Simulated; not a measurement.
**AlAsH (quartet): wave-function methods side by side at a displaced geometry (v2), cc-pVDZ**

How much of the correlation energy of AlAsH (quartet) does each wave-function method recover here?

Computed with an electronic-structure code, Gaussian basis. Level: cc-pVDZ, core rule «outside noble gas», up to 19 orbitals frozen.

Plan: UHF; CCSD(T) on ROHF; CCSD(T) on UHF; BCCD(T) on ROHF; CISD; CCSDT(Q) on ROHF; CCSDT(Q) on UHF.

32 further runs of the same task are left out: 15 for a known fault of the program, 6 that didn't finish, 11 set aside as unsound or not needed.

**1. The geometry**

The geometry is a PBE0/def2-TZVP stationary point (not a proven minimum) with its atoms shifted at random (size 0.100 Å). No spin-orbit coupling is included. The filled d shell of As may be among the frozen orbitals whatever the setting's name suggests; the logs give the count.

3 atoms, charge 0, spin multiplicity 4.

Atoms are counted from 1 here; the program's logs count them from 0.

Bond lengths: Al1–As2 2.489 Å, Al1–H3 1.599 Å. Angles: As2–Al1–H3 114.2°.

Geometry (Å):

```xyz
3

Al    0.12090   -0.12334    1.79725
As   -0.04398    0.02712   -0.68152
H     0.03264    1.28558    2.54737
```

In the tables R marks a restricted open-shell determinant and U an unrestricted one; energies count from the table's Hartree-Fock row.

**2. UHF**

in.yaml

```yaml
crystal:
  periodic: [false, false, false]
  atoms:
    - {symbol: Al, position_ang: [0.120896, -0.123342, 1.797254]}
    - {symbol: As, position_ang: [-0.043978, 0.027124, -0.681516]}
    - {symbol: H, position_ang: [0.032643, 1.285584, 2.547371]}
basis:
  gaussian: {orbitals: cc-pVDZ}
magnetization: {spin_polarized: true, initial_magnetization: 3}
hamiltonian: {xc: hf}
output: {orbitals: {seedname: orbitals}}
```

Launch:

```
> dft run in.yaml --threads 1 --pin off --events-out ev --progress --plain --max-ram 2393MiB
```

The log of the run:

```text
Functional definition: HF
  name "HF"
  cite "Fock, Z. Phys. 61, 126 (1930) doi:10.1007/BF01340294"
  parent pbe
  exchange = exact_x
  correlation = 0
553 factors; integrals over basis functions are off by at most 1.0e-3 eV
mean field evaluation 1: about -67391.9625 eV, gradient 6.2e0 eV
mean field evaluation 2: about -67391.9642 eV, gradient 6.2e0 eV
mean field evaluation 4: about -67392.7811 eV, gradient 1.0e0 eV
mean field evaluation 8: about -67392.8367 eV, gradient 8.7e-3 eV
mean field evaluation 16: about -67392.6519 eV, gradient 1.1e0 eV
mean field evaluation 32: about -67392.8138 eV, gradient 4.7e-1 eV
mean field -67392.83658411 eV, -2476.6410639606 hartree, gradient 3.1e-5 eV, S^2 3.769952; 0 other end points of the search recorded, 0 dependent functions left out
reference -67392.83658411 eV, -2476.6410639606 hartree; 25, 22 occupied and 25, 28 virtual orbitals, 553 factors
Total energy: -67392.83658411 eV, -2476.6410639606 hartree
```

Run time: 0.84 s. Hardware: 1 thread of Intel Xeon 6975P-C, shared host.

From the report: ⟨S²⟩ of the determinant 3.770 (pure quartet: 3.75).

**3. CCSD(T) on ROHF**

Edit in.yaml of step 2 so:

```diff
@@ -8,4 +8,4 @@
   gaussian: {orbitals: cc-pVDZ}
-magnetization: {spin_polarized: true, initial_magnetization: 3}
-hamiltonian: {xc: hf}
-output: {orbitals: {seedname: orbitals}}
+magnetization: {spin_polarized: false, initial_magnetization: 3}
+correlation: {method: ccsd_t, electrons: outside_noble_gas}
+output: {forces: true}
```

Same command.

The log of the run:

```text
Functional definition: HF
  name "HF"
  cite "Fock, Z. Phys. 61, 126 (1930) doi:10.1007/BF01340294"
  parent pbe
  exchange = exact_x
  correlation = 0
553 factors; integrals over basis functions are off by at most 1.0e-3 eV
mean field evaluation 1: about -67391.9283 eV, gradient 6.9e0 eV
mean field evaluation 2: about -67391.9293 eV, gradient 6.9e0 eV
mean field evaluation 4: about -67392.6574 eV, gradient 1.1e0 eV
mean field evaluation 8: about -67392.6877 eV, gradient 2.8e-3 eV
mean field evaluation 16: about -67392.6850 eV, gradient 1.5e-1 eV
mean field evaluation 32: about -67390.9190 eV, gradient 7.6e-3 eV
mean field evaluation 64: about -67390.9188 eV, gradient 6.5e-2 eV
mean field evaluation 96: about -67388.3859 eV, gradient 4.5e0 eV
mean field -67392.68768021 eV, -2476.6355918432 hartree, gradient 4.8e-6 eV, S^2 3.750000; 4 other end points of the search recorded, 0 dependent functions left out
determinant -67392.68768021 eV, -2476.6355918432 hartree, with singles and doubles -67396.63371004 eV, -2476.7806057649 hartree
determinant -67390.91899553 eV, -2476.5705938800 hartree, with singles and doubles -67394.98605191 eV, -2476.7200554454 hartree
determinant -67390.49386788 eV, -2476.5549707272 hartree, with singles and doubles -67394.78715552 eV, -2476.7127461380 hartree
19 core orbitals not correlated: weight in the atoms' cores, before any rotation towards them, 1.000 or more for the frozen orbitals, at most 0.000 for the correlated occupied ones
reference -67392.68768021 eV, -2476.6355918432 hartree; 6, 3 occupied and 25, 28 virtual orbitals, 553 factors
second order -3.06577830 eV of doubles, -0.08206865 eV of singles
cycle   1  -3.94641023 eV  change   -3.8e-4 eV  update   1.9e-3
cycle   2  -3.94706628 eV  change   -6.6e-4 eV  update   1.5e-3
cycle   3  -3.94697131 eV  change    9.5e-5 eV  update   6.3e-4
cycle   4  -3.94696541 eV  change    5.9e-6 eV  update   3.7e-4
cycle   5  -3.94734390 eV  change   -3.8e-4 eV  update   1.2e-4
cycle   6  -3.94743356 eV  change   -9.0e-5 eV  update   5.2e-5
cycle   7  -3.94740294 eV  change    3.1e-5 eV  update   2.9e-5
cycle   8  -3.94737352 eV  change    2.9e-5 eV  update   1.1e-5
cycle   9  -3.94737308 eV  change    4.3e-7 eV  update   4.1e-6
cycle  10  -3.94737444 eV  change   -1.4e-6 eV  update   1.3e-6
cycle  11  -3.94737468 eV  change   -2.4e-7 eV  update   4.4e-7
perturbative correction -0.10663095 eV, -0.0039186153 hartree
the calculation of the forces begins
Total energy: -67396.74168584 eV, -2476.7845738023 hartree
Atom 0 at     0.120896    -0.123342     1.797254 Å, force     0.043146    -0.249935     0.319462 eV/Å
Atom 1 at    -0.043978     0.027124    -0.681516 Å, force    -0.029344     0.023536    -0.446245 eV/Å
Atom 2 at     0.032643     1.285584     2.547371 Å, force    -0.013802     0.226399     0.126783 eV/Å
Dipole moment:     0.012046    -0.098161     0.044810 e Å
```

It took 3 s on 1 thread of Intel Xeon 6975P-C, shared host.

From the report: correlation -4.0540 eV; T1 0.030; largest double amplitude 0.03.

**4. CCSD(T) on UHF**

Edit in.yaml of step 3 so:

```diff
@@ -8,3 +8,3 @@
   gaussian: {orbitals: cc-pVDZ}
-magnetization: {spin_polarized: false, initial_magnetization: 3}
+magnetization: {spin_polarized: true, initial_magnetization: 3}
 correlation: {method: ccsd_t, electrons: outside_noble_gas}
```

Launched as before.

The log of the run:

```text
Functional definition: HF
  name "HF"
  cite "Fock, Z. Phys. 61, 126 (1930) doi:10.1007/BF01340294"
  parent pbe
  exchange = exact_x
  correlation = 0
553 factors; integrals over basis functions are off by at most 1.0e-3 eV
mean field evaluation 1: about -67391.9625 eV, gradient 6.2e0 eV
mean field evaluation 2: about -67391.9642 eV, gradient 6.2e0 eV
mean field evaluation 4: about -67392.7811 eV, gradient 1.0e0 eV
mean field evaluation 8: about -67392.8367 eV, gradient 8.7e-3 eV
mean field evaluation 16: about -67392.7796 eV, gradient 1.0e0 eV
mean field evaluation 32: about -67389.2662 eV, gradient 6.3e-1 eV
mean field evaluation 64: about -67390.7364 eV, gradient 3.7e-2 eV
mean field evaluation 96: about -67388.0840 eV, gradient 3.2e0 eV
mean field -67392.83658411 eV, -2476.6410639606 hartree, gradient 2.6e-6 eV, S^2 3.769952; 5 other end points of the search recorded, 0 dependent functions left out
determinant -67392.83658411 eV, -2476.6410639606 hartree, with singles and doubles -67396.64779336 eV, -2476.7811233173 hartree
determinant -67391.08187287 eV, -2476.5765795120 hartree, with singles and doubles -67394.99834997 eV, -2476.7205073909 hartree
determinant -67390.79203507 eV, -2476.5659281695 hartree, with singles and doubles -67394.68618857 eV, -2476.7090356710 hartree
determinant -67390.73691543 eV, -2476.5639025600 hartree, with singles and doubles -67394.78329322 eV, -2476.7126042011 hartree
19 core orbitals not correlated: weight in the atoms' cores, before any rotation towards them, 1.000 or more for the frozen orbitals, at most 0.000 for the correlated occupied ones
reference -67392.83658411 eV, -2476.6410639606 hartree; 6, 3 occupied and 25, 28 virtual orbitals, 553 factors
second order -2.99544530 eV of doubles, -0.00000000 eV of singles
cycle   1  -3.81151354 eV  change   -3.0e-4 eV  update   1.7e-3
cycle   2  -3.81206071 eV  change   -5.5e-4 eV  update   1.4e-3
cycle   3  -3.81199742 eV  change    6.3e-5 eV  update   6.0e-4
cycle   4  -3.81202657 eV  change   -2.9e-5 eV  update   3.3e-4
cycle   5  -3.81234810 eV  change   -3.2e-4 eV  update   1.1e-4
cycle   6  -3.81242743 eV  change   -7.9e-5 eV  update   5.3e-5
cycle   7  -3.81239035 eV  change    3.7e-5 eV  update   3.0e-5
cycle   8  -3.81236121 eV  change    2.9e-5 eV  update   9.9e-6
cycle   9  -3.81236137 eV  change   -1.7e-7 eV  update   3.6e-6
cycle  10  -3.81236262 eV  change   -1.2e-6 eV  update   1.3e-6
cycle  11  -3.81236289 eV  change   -2.7e-7 eV  update   4.6e-7
perturbative correction -0.10158107 eV, -0.0037330356 hartree
the calculation of the forces begins
Total energy: -67396.75052807 eV, -2476.7848987484 hartree
Atom 0 at     0.120896    -0.123342     1.797254 Å, force     0.043568    -0.251233     0.324374 eV/Å
Atom 1 at    -0.043978     0.027124    -0.681516 Å, force    -0.029677     0.024341    -0.450456 eV/Å
Atom 2 at     0.032643     1.285584     2.547371 Å, force    -0.013891     0.226892     0.126081 eV/Å
Dipole moment:     0.012035    -0.098098     0.044726 e Å
```

Run time: 3.2 s. Hardware: 1 thread of Intel Xeon 6975P-C, shared host.

From the report: ⟨S²⟩ of the determinant 3.770 (pure quartet: 3.75); correlation -3.9139 eV; T1 0.023; largest double amplitude 0.03.

**5. BCCD(T) on ROHF**

Edit in.yaml of step 4 so:

```diff
@@ -8,4 +8,3 @@
   gaussian: {orbitals: cc-pVDZ}
-magnetization: {spin_polarized: true, initial_magnetization: 3}
-correlation: {method: ccsd_t, electrons: outside_noble_gas}
-output: {forces: true}
+magnetization: {spin_polarized: false, initial_magnetization: 3}
+correlation: {method: bccd_t, electrons: outside_noble_gas}
```

The command is unchanged.

The log of the run:

```text
Functional definition: HF
  name "HF"
  cite "Fock, Z. Phys. 61, 126 (1930) doi:10.1007/BF01340294"
  parent pbe
  exchange = exact_x
  correlation = 0
553 factors; integrals over basis functions are off by at most 1.0e-3 eV
mean field evaluation 1: about -67391.9283 eV, gradient 6.9e0 eV
mean field evaluation 2: about -67391.9293 eV, gradient 6.9e0 eV
mean field evaluation 4: about -67392.6574 eV, gradient 1.1e0 eV
mean field evaluation 8: about -67392.6877 eV, gradient 2.8e-3 eV
mean field evaluation 16: about -67392.6850 eV, gradient 1.5e-1 eV
mean field evaluation 32: about -67390.9190 eV, gradient 7.6e-3 eV
mean field evaluation 64: about -67390.9188 eV, gradient 6.5e-2 eV
mean field evaluation 96: about -67388.3859 eV, gradient 4.5e0 eV
mean field -67392.68768021 eV, -2476.6355918432 hartree, gradient 4.8e-6 eV, S^2 3.750000; 4 other end points of the search recorded, 0 dependent functions left out
determinant -67392.68768021 eV, -2476.6355918432 hartree, with singles and doubles -67396.63371004 eV, -2476.7806057649 hartree
determinant -67390.91899553 eV, -2476.5705938800 hartree, with singles and doubles -67394.98605191 eV, -2476.7200554454 hartree
determinant -67390.49386788 eV, -2476.5549707272 hartree, with singles and doubles -67394.78715552 eV, -2476.7127461380 hartree
19 core orbitals not correlated: weight in the atoms' cores, before any rotation towards them, 1.000 or more for the frozen orbitals, at most 0.000 for the correlated occupied ones
reference -67392.68768021 eV, -2476.6355918432 hartree; 6, 3 occupied and 25, 28 virtual orbitals, 553 factors
second order -3.06577830 eV of doubles, -0.08206865 eV of singles
cycle   1  -3.95001071 eV  change   -4.0e-3 eV  update   8.7e-3
cycle   2  -3.94789680 eV  change    2.1e-3 eV  update   3.2e-3
cycle   3  -3.94726961 eV  change    6.3e-4 eV  update   2.2e-3
cycle   4  -3.94745812 eV  change   -1.9e-4 eV  update   1.3e-3
cycle   5  -3.94797012 eV  change   -5.1e-4 eV  update   6.8e-4
cycle   6  -3.94801475 eV  change   -4.5e-5 eV  update   3.3e-4
cycle   7  -3.94804664 eV  change   -3.2e-5 eV  update   1.6e-4
cycle   8  -3.94803569 eV  change    1.1e-5 eV  update   7.6e-5
cycle   9  -3.94801076 eV  change    2.5e-5 eV  update   3.7e-5
cycle  10  -3.94800910 eV  change    1.7e-6 eV  update   1.7e-5
cycle  11  -3.94800896 eV  change    1.4e-7 eV  update   7.3e-6
perturbative correction -0.10579941 eV, -0.0038880567 hartree
Total energy: -67396.74148858 eV, -2476.7845665531 hartree
```

Run time: 2 s. Hardware: 1 thread of Intel Xeon 6975P-C, shared host.

From the report: correlation -4.0538 eV; largest double amplitude 0.04.

(Continued in part 2 of 2.)
